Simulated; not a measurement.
# C3H12ClN3Sn: one molecule under many settings

Aim: run C3H12ClN3Sn under a spread of inputs, and see what each costs and gives.

Method: the settings change from run to run; program: unnamed code, Gaussian basis.

## Step 1: The molecule

The geometry comes from an earlier relaxation with PBE0-D4 in a triple-zeta def2 set; it is a stationary point, not always the lowest conformer. Sn takes a core potential in def2 sets; no spin-orbit term is included.

SMILES `C[NH][Sn]([Cl])([NH]C)[NH]C`, 20 atoms, charge 0, spin multiplicity 1.

Atoms are counted from 1 here; the program's logs count them from 0.

Bond lengths: C1–N2 1.453 Å, C1–H9 1.093 Å, C1–H10 1.099 Å, C1–H11 1.095 Å, N2–Sn3 2.013 Å, N2–H12 1.011 Å, Sn3–Cl4 2.341 Å, Sn3–N5 2.008 Å, Sn3–N7 1.995 Å, N5–C6 1.451 Å, N5–H13 1.011 Å, C6–H14 1.092 Å, C6–H15 1.095 Å, C6–H16 1.099 Å, N7–C8 1.453 Å, N7–H17 1.010 Å, C8–H18 1.095 Å, C8–H19 1.097 Å and more. Angles: N2–C1–H9 109.7°, N2–C1–H10 114.9°, N2–C1–H11 110.0°, H9–C1–H10 107.5°, H9–C1–H11 106.6°, H10–C1–H11 107.7°, C1–N2–Sn3 119.3°, C1–N2–H12 112.1°, Sn3–N2–H12 111.9°, N2–Sn3–Cl4 103.5°, N2–Sn3–N5 122.6°, N2–Sn3–N7 106.2°, Cl4–Sn3–N5 104.5°, Cl4–Sn3–N7 116.7°, N5–Sn3–N7 104.3°, Sn3–N5–C6 121.2°, Sn3–N5–H13 112.9°, C6–N5–H13 112.5° and more.

## Step 2: r2SCAN0/STO-3G

This run has a grid of angular degree 11, D3(BJ) with three-body dispersion, relativity set to none.

File in.yaml:

```yaml
crystal:
  periodic: [false, false, false]
  atoms:
    - {symbol: C, position_ang: [-2.667761, 0.741256, -0.572694]}
    - {symbol: N, position_ang: [-1.752869, -0.167839, -1.242344]}
    - {symbol: Sn, position_ang: [0.109393, -0.406300, -0.515229]}
    - {symbol: Cl, position_ang: [0.734190, -2.522170, -1.299544]}
    - {symbol: N, position_ang: [0.501630, -0.464706, 1.452922]}
    - {symbol: C, position_ang: [0.052710, -1.571785, 2.276948]}
    - {symbol: N, position_ang: [1.170209, 1.145024, -1.183782]}
    - {symbol: C, position_ang: [2.596718, 1.247248, -0.928117]}
    - {symbol: H, position_ang: [-2.179070, 1.706353, -0.413740]}
    - {symbol: H, position_ang: [-3.036394, 0.392159, 0.401971]}
    - {symbol: H, position_ang: [-3.538183, 0.931478, -1.208560]}
    - {symbol: H, position_ang: [-2.188490, -1.053581, -1.461021]}
    - {symbol: H, position_ang: [0.376790, 0.430043, 1.905746]}
    - {symbol: H, position_ang: [0.245528, -2.514144, 1.759167]}
    - {symbol: H, position_ang: [0.621766, -1.600440, 3.211695]}
    - {symbol: H, position_ang: [-1.014966, -1.546383, 2.534541]}
    - {symbol: H, position_ang: [0.927837, 1.406973, -2.129031]}
    - {symbol: H, position_ang: [2.924848, 2.287238, -1.026108]}
    - {symbol: H, position_ang: [3.215887, 0.632620, -1.593697]}
    - {symbol: H, position_ang: [2.808630, 0.936455, 0.097173]}
basis:
  gaussian: {orbitals: STO-3G, final_grid: {core_spheres: 5, valence_spheres: 4, degree: 11}}
hamiltonian: {xc: {name: r2SCAN0}, dispersion: d3bjatm, pseudopotentials: {relativity: none}}
```

Started as:

```bash
$ dft run in.yaml --threads 4 --pin off --events-out ev --progress --plain --max-ram 66560MiB --backend cpu
```

The log of the run:

```text
Functional definition: r2SCAN0
  name "r2SCAN0"
  cite "Bursch, Neugebauer, Ehlert & Grimme, J. Chem. Phys. 156, 134105 (2022) doi:10.1063/5.0086040"
  cite "Furness, Kaplan, Ning, Perdew & Sun, J. Phys. Chem. Lett. 11, 8208 (2020) doi:10.1021/acs.jpclett.0c02405"
  cite "Furness, Kaplan, Ning, Perdew & Sun, J. Phys. Chem. Lett. 11, 9248 (2020) doi:10.1021/acs.jpclett.0c03077"
  parent r2scan
  parameter a = 0.25
  parameter k0 = 0.174
  parameter k1 = 0.065
  parameter a1 = 4.9479
  exchange = (1 - a)*r2scan_x(k0 = k0, k1 = k1, a1 = a1) + a*exact_x
  correlation = r2scan_c
1067 factors; integrals over basis functions are off by at most 4.3e-5 eV
mean field evaluation 1: about -182394.6095 eV, gradient 2.7e1 eV
mean field evaluation 2: about -182395.7729 eV, gradient 2.2e1 eV
mean field evaluation 4: about -182397.3113 eV, gradient 6.4e-1 eV
mean field evaluation 8: about -182397.3374 eV, gradient 2.5e-2 eV
mean field -182397.33744277 eV, -6702.9785176660 hartree, gradient 4.3e-5 eV, S^2 0.000000; 0 other end points of the search recorded, 0 dependent functions left out
reference -182397.33746169 eV, -6702.9785183615 hartree; 59, 59 occupied and 19, 19 virtual orbitals, 1067 factors
Total energy: -182397.52895155 eV, -6702.9855554840 hartree
```

Run time: 1.4 s. Hardware: 4 threads of AMD EPYC 7R13, shared host; peak memory 0.25 GiB.

## Step 3: PBE0-DH/def2-mTZVP

This run has charge +1, multiplicity 2.

in.yaml, as its differences from that of step 2:

```diff
@@ -24,3 +24,5 @@
 basis:
-  gaussian: {orbitals: STO-3G, final_grid: {core_spheres: 5, valence_spheres: 4, degree: 11}}
-hamiltonian: {xc: {name: r2SCAN0}, dispersion: d3bjatm, pseudopotentials: {relativity: none}}
+  gaussian: {orbitals: def2-mTZVP}
+total_charge: 1
+magnetization: {spin_polarized: true, initial_magnetization: 1}
+hamiltonian: {xc: {name: PBE0-DH}}
```

Launched as before.

The log of the run, shortened:

```text
Functional definition: PBE0-DH
  name "PBE0-DH"
  cite "Brémond & Adamo, J. Chem. Phys. 135, 024106 (2011) doi:10.1063/1.3604569"
  cite "Perdew, Burke & Ernzerhof, Phys. Rev. Lett. 77, 3865 (1996) doi:10.1103/PhysRevLett.77.3865"
[...]
2046 factors; integrals over basis functions are off by at most 1.2e-3 eV
[...]
mean field -26103.97693330 eV, -959.3034583876 hartree, gradient 6.3e-6 eV, S^2 0.822646; 6 other end points of the search recorded, 0 dependent functions left out
15 core orbitals not correlated: weight in the atoms' cores, before any rotation towards them, 1.000 or more for the frozen orbitals, at most 0.000 for the correlated occupied ones
reference -26103.97696185 eV, -959.3034594369 hartree; 30, 29 occupied and 163, 164 virtual orbitals, 2046 factors
second order -41.08479050 eV of doubles, -0.00000000 eV of singles
Total energy: -26109.11256066 eV, -959.4921892123 hartree
```

Wall time 48 s (4 threads of AMD EPYC 7R13, shared host); peak memory 1.4 GiB.

⟨S²⟩ 0.823.

## Step 4: wB97M-V/def2-SVPD

Options: the search for lower states set to off.

in.yaml, as its differences from that of step 3:

```diff
@@ -24,5 +24,4 @@
 basis:
-  gaussian: {orbitals: def2-mTZVP}
-total_charge: 1
-magnetization: {spin_polarized: true, initial_magnetization: 1}
-hamiltonian: {xc: {name: PBE0-DH}}
+  gaussian: {orbitals: def2-SVPD}
+hamiltonian: {xc: {name: wB97M-V}}
+scf: {lower_state_search: off}
```

Started as:

```bash
$ dft run in.yaml --threads 4 --pin off --events-out ev --progress --plain --max-ram 66560MiB --backend cuda --devices 0, --max-vram 37GiB
```

The log of the run, shortened:

```text
Functional definition: wB97M-V
  name "wB97M-V"
  cite "Mardirossian & Head-Gordon, J. Chem. Phys. 144, 214110 (2016) doi:10.1063/1.4952647"
  cite "Becke, J. Chem. Phys. 107, 8554 (1997) doi:10.1063/1.475007"
  cite "Vydrov & Van Voorhis, J. Chem. Phys. 133, 244103 (2010) doi:10.1063/1.3521275"
  # Of w^i u^j: cxij and so on, Table III.
[...]
  gx(w, u) = 1 - cx + cx01*u + cx10*w
  gss(w, u) = css00 + css04*u^4 + css10*w + css20*w^2 + css43*w^4*u^3
  gos(w, u) = cos00 + cos10*w + (cos20 + cos21*u)*w^2 + (cos60 + cos61*u)*w^6
[...]
      + integral(e_c_pw_mod_opposite_spin*gos(b97_w_opposite, b97_u_opposite)) + vv10(b, c)
[...]
2458 factors; their error is unknown
943 factors; integrals over basis functions are off by at most 2.0e-5 eV
[...]
mean field -26117.33325855 eV, -959.7942942873 hartree, gradient 6.3e-6 eV, S^2 0.000000; 0 other end points of the search recorded, 0 dependent functions left out
reference -26117.33333602 eV, -959.7942971344 hartree; 45, 45 occupied and 230, 230 virtual orbitals, 2458 factors
Total energy: -26117.33333602 eV, -959.7942971344 hartree
Checks for a lower state left out: stability, starts, cluster_reference, orbital_swaps, neighbouring_geometries, increment
```

It took 4.7 s on 1 × H100 (card shared with other runs) with 4 threads of AMD EPYC 7R13, shared host; peak host memory 0.93 GiB.

## Step 5: B3LYP5/x2c-TZVPPall

Options: multiplicity 3, the search for lower states set to full.

in.yaml, as its differences from that of step 4:

```diff
@@ -24,4 +24,5 @@
 basis:
-  gaussian: {orbitals: def2-SVPD}
-hamiltonian: {xc: {name: wB97M-V}}
-scf: {lower_state_search: off}
+  gaussian: {orbitals: x2c-TZVPPall}
+magnetization: {spin_polarized: true, initial_magnetization: 2}
+hamiltonian: {xc: {name: B3LYP5}}
+scf: {lower_state_search: full}
```

The command is unchanged.

The log of the run, shortened:

```text
Functional definition: B3LYP5
  name "B3LYP5"
  cite "Stephens, Devlin, Chabalowski & Frisch, J. Phys. Chem. 98, 11623 (1994) doi:10.1021/j100096a001"
  cite "Becke, Phys. Rev. A 38, 3098 (1988) doi:10.1103/PhysRevA.38.3098"
  cite "Lee, Yang & Parr, Phys. Rev. B 37, 785 (1988) doi:10.1103/PhysRevB.37.785"
  cite "Vosko, Wilk & Nusair, Can. J. Phys. 58, 1200 (1980) doi:10.1139/p80-159"
[...]
2651 factors; their error is unknown
[...]
mean field -188407.99337235 eV, -6923.8660489090 hartree, gradient 1.4e-5 eV, S^2 2.012317; 13 other end points of the search recorded, 0 dependent functions left out
reference -188407.99377592 eV, -6923.8660637400 hartree; 60, 58 occupied and 396, 398 virtual orbitals, 2651 factors
Total energy: -188407.99377592 eV, -6923.8660637400 hartree
Relativity: scalar
```

Run time: 49 s. Hardware: 1 × H100 (card shared with other runs) with 4 threads of AMD EPYC 7R13, shared host; peak host memory 1.2 GiB.

⟨S²⟩ 2.012.

## Step 6: B3LYP/def2-TZVP

This run has atoms shaken by 0.15 Å, a point charge of 1.00 e beside it, D4 dispersion.

File in.yaml:

```yaml
crystal:
  periodic: [false, false, false]
  atoms:
    - {symbol: C, position_ang: [-2.823022, 0.634312, -0.551080]}
    - {symbol: N, position_ang: [-2.050557, -0.056697, -1.339431]}
    - {symbol: Sn, position_ang: [0.500734, -0.601335, -0.406109]}
    - {symbol: Cl, position_ang: [0.739703, -2.362246, -1.294842]}
    - {symbol: N, position_ang: [0.482653, -0.570959, 1.406368]}
    - {symbol: C, position_ang: [0.148926, -1.468518, 2.315515]}
    - {symbol: N, position_ang: [1.330776, 1.058269, -1.090292]}
    - {symbol: C, position_ang: [2.644484, 1.128040, -0.679898]}
    - {symbol: H, position_ang: [-2.036121, 1.499558, -0.503648]}
    - {symbol: H, position_ang: [-2.991658, 0.089198, 0.442235]}
    - {symbol: H, position_ang: [-3.417969, 0.779265, -1.369568]}
    - {symbol: H, position_ang: [-2.058255, -1.232948, -1.357935]}
    - {symbol: H, position_ang: [0.443744, 0.654673, 1.907638]}
    - {symbol: H, position_ang: [0.361573, -2.508920, 1.649352]}
    - {symbol: H, position_ang: [1.012491, -1.609255, 3.151640]}
    - {symbol: H, position_ang: [-1.346447, -1.586913, 2.814257]}
    - {symbol: H, position_ang: [0.873083, 1.471898, -2.162508]}
    - {symbol: H, position_ang: [2.996621, 2.309066, -0.834838]}
    - {symbol: H, position_ang: [3.099168, 0.282147, -1.426418]}
    - {symbol: H, position_ang: [2.695571, 0.869197, -0.064712]}
basis:
  gaussian: {orbitals: def2-TZVP, point_charges: [{charge: 1.00, position_ang: [7.611, -0.445, 0.585]}]}
hamiltonian: {xc: {name: B3LYP}, dispersion: d4}
```

Launched as before.

The log of the run, shortened:

```text
Functional definition: B3LYP
  name "B3LYP"
  cite "Stephens, Devlin, Chabalowski & Frisch, J. Phys. Chem. 98, 11623 (1994) doi:10.1021/j100096a001"
  cite "Becke, Phys. Rev. A 38, 3098 (1988) doi:10.1103/PhysRevA.38.3098"
  cite "Lee, Yang & Parr, Phys. Rev. B 37, 785 (1988) doi:10.1103/PhysRevB.37.785"
  cite "Vosko, Wilk & Nusair, Can. J. Phys. 58, 1200 (1980) doi:10.1139/p80-159"
[...]
2228 factors; their error is unknown
[...]
mean field -26118.18674233 eV, -959.8256592379 hartree, gradient 6.2e-5 eV, S^2 0.000000; 0 other end points of the search recorded, 0 dependent functions left out
reference -26118.18714002 eV, -959.8256738527 hartree; 45, 45 occupied and 300, 300 virtual orbitals, 2228 factors
Total energy: -26119.08257614 eV, -959.8585805231 hartree
```

Wall time 3.8 s (1 × H100 (card shared with other runs) with 4 threads of AMD EPYC 7R13, shared host); peak host memory 0.85 GiB.

## Step 7: PBE-QIDH/STO-3G

This run has atoms shaken by 0.03 Å, high accuracy.

File in.yaml:

```yaml
crystal:
  periodic: [false, false, false]
  atoms:
    - {symbol: C, position_ang: [-2.710469, 0.706597, -0.555361]}
    - {symbol: N, position_ang: [-1.702070, -0.124912, -1.286804]}
    - {symbol: Sn, position_ang: [0.091886, -0.399434, -0.541693]}
    - {symbol: Cl, position_ang: [0.747405, -2.496299, -1.275161]}
    - {symbol: N, position_ang: [0.515449, -0.406237, 1.479665]}
    - {symbol: C, position_ang: [0.077539, -1.563351, 2.287732]}
    - {symbol: N, position_ang: [1.223455, 1.148658, -1.199046]}
    - {symbol: C, position_ang: [2.574783, 1.235224, -0.905207]}
    - {symbol: H, position_ang: [-2.203265, 1.729943, -0.396707]}
    - {symbol: H, position_ang: [-3.015061, 0.335894, 0.377462]}
    - {symbol: H, position_ang: [-3.563350, 0.872674, -1.209498]}
    - {symbol: H, position_ang: [-2.175026, -1.085524, -1.473357]}
    - {symbol: H, position_ang: [0.347779, 0.441206, 1.869210]}
    - {symbol: H, position_ang: [0.206474, -2.555113, 1.748592]}
    - {symbol: H, position_ang: [0.609392, -1.619241, 3.209706]}
    - {symbol: H, position_ang: [-1.049476, -1.538390, 2.508343]}
    - {symbol: H, position_ang: [0.994969, 1.438847, -2.159792]}
    - {symbol: H, position_ang: [2.927654, 2.300805, -1.046761]}
    - {symbol: H, position_ang: [3.192680, 0.651302, -1.629018]}
    - {symbol: H, position_ang: [2.842098, 0.923208, 0.077649]}
basis:
  gaussian: {orbitals: STO-3G}
hamiltonian: {xc: {name: PBE-QIDH}}
accuracy: high
```

Started as:

```bash
$ dft run in.yaml --threads 4 --pin off --events-out ev --progress --plain --max-ram 66560MiB --backend cpu
```

The log of the run, shortened:

```text
Functional definition: PBE-QIDH
  name "PBE-QIDH"
  cite "Brémond, Sancho-García, Pérez-Jiménez & Adamo, J. Chem. Phys. 141, 031101 (2014) doi:10.1063/1.4890314"
  cite "Perdew, Burke & Ernzerhof, Phys. Rev. Lett. 77, 3865 (1996) doi:10.1103/PhysRevLett.77.3865"
[...]
1724 factors; integrals over basis functions are off by at most 1.3e-8 eV
[...]
mean field -182349.62576862 eV, -6701.2251459810 hartree, gradient 8.9e-8 eV, S^2 0.000000; 0 other end points of the search recorded, 0 dependent functions left out
29 core orbitals not correlated: weight in the atoms' cores, before any rotation towards them, 1.000 or more for the frozen orbitals, at most 0.000 for the correlated occupied ones
reference -182349.62576977 eV, -6701.2251460234 hartree; 30, 30 occupied and 19, 19 virtual orbitals, 1724 factors
second order -10.52057378 eV of doubles, -0.00000000 eV of singles
Total energy: -182353.13262770 eV, -6701.3540206752 hartree
```

It took 4.9 s on 4 threads of AMD EPYC 7R13, shared host; peak memory 0.43 GiB.

[end of part 1 of 2]
